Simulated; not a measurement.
# The series with 47 electrons, Pr¹²⁺ to Md⁵⁴⁺, part 2 of 2

What does a rising nuclear charge do to the levels of a fixed set of electrons? The series is run ion by ion, each ion in its NIST ground configuration.

The radial solver; scalar-relativistic Kohn-Sham, SCAN, spin-polarised, spherical densities, finite nucleus; open shells are filled with parallel spins first. In the logs a row gives level, spin channel, occupation and eigenvalue; Etot, Ekin, Encl (electron-nucleus), Eh (Hartree) and Exc are energies, all in hartree; err is the last residual, it the number of iterations. Earlier steps stand in the parts before.

## 10. Bi³⁶⁺, [Kr] 4d10 4f1

The run's settings:

```text
Z 83
configuration [Kr] 4d10 4f1 5s0 5p0 5d0
relativity scalar-relativistic
functional scan,scan
spin polarised
nucleus finite rms 5.5211 fm
c 137.035999084
```

The log of the run:

```text
1s      1   1.0000       -3386.82845565
2s      1   1.0000        -653.17273790
2p      1   3.0000        -566.37216310
3s      1   1.0000        -198.17129803
3p      1   3.0000        -173.17241803
3d      1   5.0000        -148.19635409
4s      1   1.0000         -81.54291764
4p      1   3.0000         -72.66983434
4d      1   5.0000         -62.88156695
4f      1   1.0000         -53.02944147
5s      1   0.0000         -43.08157511
5p      1   0.0000         -39.36755973
5d      1   0.0000         -35.11901916
1s      2   1.0000       -3386.82865194
2s      2   1.0000        -653.16879292
2p      2   3.0000        -566.36900054
3s      2   1.0000        -198.10162153
3p      2   3.0000        -173.09821676
3d      2   5.0000        -148.13702400
4s      2   1.0000         -81.44199740
4p      2   3.0000         -72.57486150
4d      2   5.0000         -62.78258178
4f      2   0.0000         -52.90721066
5s      2   0.0000         -43.01633336
5p      2   0.0000         -39.30061800
5d      2   0.0000         -35.05061195
Etot -20806.528516072744
Ekin 23680.33309140493
Encl -49413.4263053629
Eh 5263.849306615595
Exc -337.28460873036903
err 1.7964342720303876e-06
it 12
```

4f up is the highest filled level (-1443.0 eV).

## 11. Rn³⁹⁺, [Kr] 4d10 4f1

The run's settings:

```text
Z 86
configuration [Kr] 4d10 4f1 5s0 5p0 5d0
relativity scalar-relativistic
functional scan,scan
spin polarised
nucleus finite rms 5.6915 fm
c 137.035999084
```

The log of the run:

```text
1s      1   1.0000       -3685.54257138
2s      1   1.0000        -721.30549085
2p      1   3.0000        -620.73506408
3s      1   1.0000        -222.18269906
3p      1   3.0000        -193.50819954
3d      1   5.0000        -166.21750766
4s      1   1.0000         -92.89420848
4p      1   3.0000         -82.71227822
4d      1   5.0000         -71.97011297
4f      1   1.0000         -61.39044095
5s      1   0.0000         -49.57219390
5p      1   0.0000         -45.27293986
5d      1   0.0000         -40.55786546
1s      2   1.0000       -3685.54276932
2s      2   1.0000        -721.30115966
2p      2   3.0000        -620.73149351
3s      2   1.0000        -222.10794878
3p      2   3.0000        -193.42769030
3d      2   5.0000        -166.15303315
4s      2   1.0000         -92.78752285
4p      2   3.0000         -82.61268036
4d      2   5.0000         -71.86593631
4f      2   0.0000         -61.26012827
5s      2   0.0000         -49.50461989
5p      2   0.0000         -45.20362692
5d      2   0.0000         -40.48670626
Etot -22660.596350609798
Ekin 26096.314571296218
Encl -53934.98362719496
Eh 5532.435562480574
Exc -354.36285719162606
err 2.1287017367559413e-06
it 12
```

The top filled level is 4f up, -1670.5 eV.

## 12. Ac⁴²⁺, [Kr] 4d10 4f1

The run's settings:

```text
Z 89
configuration [Kr] 4d10 4f1 5s0 5p0 5d0
relativity scalar-relativistic
functional scan,scan
spin polarised
nucleus finite rms 5.6697 fm
c 137.035999084
```

The log of the run:

```text
1s      1   1.0000       -4002.63959317
2s      1   1.0000        -794.48533540
2p      1   3.0000        -677.97321271
3s      1   1.0000        -247.99550071
3p      1   3.0000        -215.08200576
3d      1   5.0000        -185.27948818
4s      1   1.0000        -105.10251453
4p      1   3.0000         -93.41777572
4d      1   5.0000         -81.64963538
4f      1   1.0000         -70.32078866
5s      1   0.0000         -56.55941805
5p      1   0.0000         -51.59023553
5d      1   0.0000         -46.37588555
1s      2   1.0000       -4002.63979309
2s      2   1.0000        -794.48065554
2p      2   3.0000        -677.96923867
3s      2   1.0000        -247.91603379
3p      2   3.0000        -214.99530339
3d      2   5.0000        -185.20990722
4s      2   1.0000        -104.98986262
4p      2   3.0000         -93.31353581
4d      2   5.0000         -81.54029466
4f      2   0.0000         -70.18242849
5s      2   0.0000         -56.48936095
5p      2   0.0000         -51.51842907
5d      2   0.0000         -46.30189617
Etot -24615.480321566156
Ekin 28713.353391775214
Encl -58761.27942277613
Eh 5804.264698624907
Exc -371.8189891901459
err 2.568097602645644e-06
it 12
```

4f up is the highest filled level (-1913.5 eV).

## 13. U⁴⁵⁺, [Kr] 4d10 4f1

The run's settings:

```text
Z 92
configuration [Kr] 4d10 4f1 5s0 5p0 5d0
relativity scalar-relativistic
functional scan,scan
spin polarised
nucleus finite rms 5.8571 fm
c 137.035999084
```

The log of the run:

```text
1s      1   1.0000       -4338.83477098
2s      1   1.0000        -873.01817366
2p      1   3.0000        -738.14198361
3s      1   1.0000        -275.69983682
3p      1   3.0000        -237.91593105
3d      1   5.0000        -205.38624817
4s      1   1.0000        -118.20187829
4p      1   3.0000        -104.79589889
4d      1   5.0000         -91.92249597
4f      1   1.0000         -79.81994967
5s      1   0.0000         -64.05909947
5p      1   0.0000         -58.32417558
5d      1   0.0000         -52.57429376
1s      2   1.0000       -4338.83497309
2s      2   1.0000        -873.01318549
2p      2   3.0000        -738.13761265
3s      2   1.0000        -275.61602362
3p      2   3.0000        -237.82315300
3d      2   5.0000        -205.31159572
4s      2   1.0000        -118.08302042
4p      2   3.0000        -104.68697585
4d      2   5.0000         -91.80800649
4f      2   0.0000         -79.67357579
5s      2   0.0000         -63.98641769
5p      2   0.0000         -58.24976591
5d      2   0.0000         -52.49740567
Etot -26674.288564124432
Ekin 31545.88689548052
Encl -63910.07409251767
Eh 6079.5794549994325
Exc -389.68082208670944
err 3.101905446580809e-06
it 12
```

4f up is the highest filled level (-2172.0 eV).

## 14. Am⁴⁸⁺, [Kr] 4d10 4f1

The run's settings:

```text
Z 95
configuration [Kr] 4d10 4f1 5s0 5p0 5d0
relativity scalar-relativistic
functional scan,scan
spin polarised
nucleus finite rms 5.9048 fm
c 137.035999084
```

The log of the run:

```text
1s      1   1.0000       -4695.98765015
2s      1   1.0000        -957.42899485
2p      1   3.0000        -801.29458750
3s      1   1.0000        -305.43995892
3p      1   3.0000        -262.03208575
3d      1   5.0000        -226.54078350
4s      1   1.0000        -132.24360175
4p      1   3.0000        -116.85653176
4d      1   5.0000        -102.79097646
4f      1   1.0000         -89.88739598
5s      1   0.0000         -72.09422031
5p      1   0.0000         -65.47978586
5d      1   0.0000         -59.15441803
1s      2   1.0000       -4695.98785470
2s      2   1.0000        -957.42374460
2p      2   3.0000        -801.28982854
3s      2   1.0000        -305.35221312
3p      2   3.0000        -261.93335230
3d      2   5.0000        -226.46109227
4s      2   1.0000        -132.11824709
4p      2   3.0000        -116.74286879
4d      2   5.0000        -102.67134591
4f      2   0.0000         -89.73304153
5s      2   0.0000         -72.01877538
5p      2   0.0000         -65.40267103
5d      2   0.0000         -59.07456962
Etot -28843.11785761279
Ekin 34626.40219189515
Encl -69420.28693766244
Eh 6358.776476902568
Exc -408.0095887480616
err 5.846033254985886e-06
it 11
```

The top filled level is 4f up, -2446.0 eV.

## 15. Cf⁵¹⁺, [Kr] 4d10 4f1

The run's settings:

```text
Z 98
configuration [Kr] 4d10 4f1 5s0 5p0 5d0
relativity scalar-relativistic
functional scan,scan
spin polarised
nucleus finite rms 5.8435 fm
c 137.035999084
```

The log of the run:

```text
1s      1   1.0000       -5075.82091143
2s      1   1.0000       -1048.26332822
2p      1   3.0000        -867.48897702
3s      1   1.0000        -337.36775941
3p      1   3.0000        -287.45467536
3d      1   5.0000        -248.74683264
4s      1   1.0000        -147.28231851
4p      1   3.0000        -129.61046835
4d      1   5.0000        -114.25773794
4f      1   1.0000        -100.52293662
5s      1   0.0000         -80.68947222
5p      1   0.0000         -73.06256796
5d      1   0.0000         -66.11782013
1s      2   1.0000       -5075.82111867
2s      2   1.0000       -1048.25786602
2p      2   3.0000        -867.48384093
3s      2   1.0000        -337.27653573
3p      2   3.0000        -287.35011503
3d      2   5.0000        -248.66213578
4s      2   1.0000        -147.15014065
4p      2   3.0000        -129.49199890
4d      2   5.0000        -114.13296924
4f      2   0.0000        -100.36063404
5s      2   0.0000         -80.61112769
5p      2   0.0000         -72.98265266
5d      2   0.0000         -66.03495541
Etot -31127.895189379302
Ekin 37988.1619771211
Encl -75331.4261949597
Eh 6642.233647947134
Exc -426.864619487836
err 7.240111627785889e-06
it 11
```

Highest occupied level: 4f up at -2735.4 eV.

## 16. Md⁵⁴⁺, [Kr] 4d10 4f1

The run's settings:

```text
Z 101
configuration [Kr] 4d10 4f1 5s0 5p0 5d0
relativity scalar-relativistic
functional scan,scan
spin polarised
nucleus finite rms 5.8921 fm
c 137.035999084
```

The log of the run:

```text
1s      1   1.0000       -5479.58937293
2s      1   1.0000       -1146.02302867
2p      1   3.0000        -936.78973616
3s      1   1.0000        -371.62664389
3p      1   3.0000        -314.21061128
3d      1   5.0000        -272.00930107
4s      1   1.0000        -163.37070364
4p      1   3.0000        -143.06961215
4d      1   5.0000        -126.32594735
4f      1   1.0000        -111.72679564
5s      1   0.0000         -89.86901302
5p      1   0.0000         -81.07856650
5d      1   0.0000         -73.46632849
1s      2   1.0000       -5479.58958301
2s      2   1.0000       -1146.01740508
2p      2   3.0000        -936.78423502
3s      2   1.0000        -371.53242427
3p      2   3.0000        -314.10036509
3d      2   5.0000        -271.91963521
4s      2   1.0000        -163.23134168
4p      2   3.0000        -142.94625235
4d      2   5.0000        -126.19603229
4f      2   0.0000        -111.55657503
5s      2   0.0000         -89.78762960
5p      2   0.0000         -80.99575587
5d      2   0.0000         -73.38039270
Etot -33533.527503551515
Ekin 41658.92540670368
Encl -81676.42634128779
Eh 6930.267731830026
Exc -446.29430079743173
err 9.07027561152749e-06
it 11
```

4f up is the highest filled level (-3040.2 eV).

## 17. What came out

The summary covers parts 1 to 2.

```tsv
ion	E (hartree)	ε(5s down, empty) (eV)	ε(5p up, empty) (eV)	ε(5p down, empty) (eV)	ε(5d up, empty) (eV)	ε(5d down, empty) (eV)	<r>(5d down) (bohr)
Sm¹⁵⁺	-10359.6176	-282.60	-252.73	-251.16	-208.06	-206.57	1.339
Tb¹⁸⁺	-11599.1169	-373.92	-337.18	-335.62	-283.76	-282.25	1.180
Er²¹⁺	-12919.1353	-476.79	-432.45	-430.87	-369.94	-368.39	1.057
Lu²⁴⁺	-14321.7437	-591.33	-538.50	-536.89	-466.49	-464.90	0.9586
W²⁷⁺	-15809.2259	-717.72	-655.35	-653.70	-573.36	-571.70	0.8780
Ir³⁰⁺	-17383.9623	-856.19	-783.05	-781.34	-690.51	-688.79	0.8104
Hg³³⁺	-19048.6982	-1007.0	-921.65	-919.89	-817.93	-816.14	0.7529
Bi³⁶⁺	-20806.5285	-1170.5	-1071.2	-1069.4	-955.64	-953.78	0.7032
Rn³⁹⁺	-22660.5964	-1347.1	-1231.9	-1230.1	-1103.6	-1101.7	0.6597
Ac⁴²⁺	-24615.4803	-1537.2	-1403.8	-1401.9	-1262.0	-1259.9	0.6215
U⁴⁵⁺	-26674.2886	-1741.2	-1587.1	-1585.1	-1430.6	-1428.5	0.5874
Am⁴⁸⁺	-28843.1179	-1959.7	-1781.8	-1779.7	-1609.7	-1607.5	0.5569
Cf⁵¹⁺	-31127.8952	-2193.5	-1988.1	-1986.0	-1799.2	-1796.9	0.5294
Md⁵⁴⁺	-33533.5275	-2443.2	-2206.3	-2204.0	-1999.1	-1996.8	0.5045
```

In words: From Sm¹⁵⁺ to Md⁵⁴⁺ the 5d down level deepens by a factor 9.67 and shrinks by a factor 2.65. The order of these tabulated levels, which need not hold every outer shell, does not change along the series.

Cost: 15 timed runs behind this (1 unconverged or failed) lasted 0.15 to 1.9 s of wall time each (median 0.17 s), on one thread (processor not recorded).
